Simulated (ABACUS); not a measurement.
Write the native input for ABACUS 3.10.1 that does the following.

```yaml
Task: single point
Functional: PBE
Potentials_or_basis: PseudoDojo NC SR 0.4.1 PBE standard
Cutoff: 1143 eV
Density_cutoff: 4572 eV
Basis: plane waves
k_mesh: 11 × 11 × 6
Occupations: fermi-dirac, width 0.05 eV
Spin: no spin polarisation
Radial_cutoff_of_the_potentials_pseudo_rcut: 10 bohr
SCF_threshold_on_the_density: 1e-08
Max_SCF_steps: 100
Eigensolver: dav
Mixing: broyden
Mixing_share: 0.7
Symmetry_key: 1
```

The system is MoRu.

```
Ru Mo
1.0
     2.77741    0.00000    0.00000
    -1.38871    2.40531    0.00000
     0.00000    0.00000    4.46371
Ru Mo
1 1
Direct
  0.33815 0.65896 0.50709
  0.66600 0.34211 0.99395
```

The cell comes from a database or a generator and needn't be the stable form of this composition.

The cell isn't the ideal one: atoms moved at random, drawn with an rms of 0.05 Å.

One way to write it, as run:

INPUT

```
INPUT_PARAMETERS
suffix              MoRu
calculation         scf
basis_type          pw
pseudo_dir          ./
symmetry            1
dft_functional      pbe
ecutwfc             84
pseudo_rcut         10
nspin               1
nbands              19
ks_solver           dav
smearing_method     fd
smearing_sigma      0.00367493
scf_thr             1e-08
scf_nmax            100
mixing_type         broyden
mixing_beta         0.7
cal_force           1
cal_stress          1
kpar                4
```

STRU

```
ATOMIC_SPECIES
Ru 101.0700 Ru.upf
Mo 95.9500 Mo.upf

LATTICE_CONSTANT
1.8897261246

LATTICE_VECTORS
2.7774147960 0.0000000000 0.0000000000
-1.3887073980 2.4053117702 0.0000000000
0.0000000000 0.0000000000 4.4637070000

ATOMIC_POSITIONS
Direct

Ru
0.0
1
0.3381550000 0.6589560000 0.5070890000 1 1 1

Mo
0.0
1
0.6659950000 0.3421060000 -0.0060540000 1 1 1
```

KPT

```
K_POINTS
0
Gamma
11 11 6 0 0 0
```

Potentials or basis: PseudoDojo NC SR 0.4.1 PBE standard, plane waves.

Run with:

```console
$ OMP_NUM_THREADS=1 mpirun -np 4 abacus > log
```

Results of the run:

```json
{
 "Pressure": "-1.6 GPa",
 "Largest force": "0.240 eV/Å",
 "Band gap on the k mesh": "none (metal or under the smearing width)"
}
```

Run time: 45 s on 4 MPI ranks on Intel(R) Xeon(R) Platinum 8488C (Sapphire Rapids) (shared host), peak memory 0.6 GiB a rank.
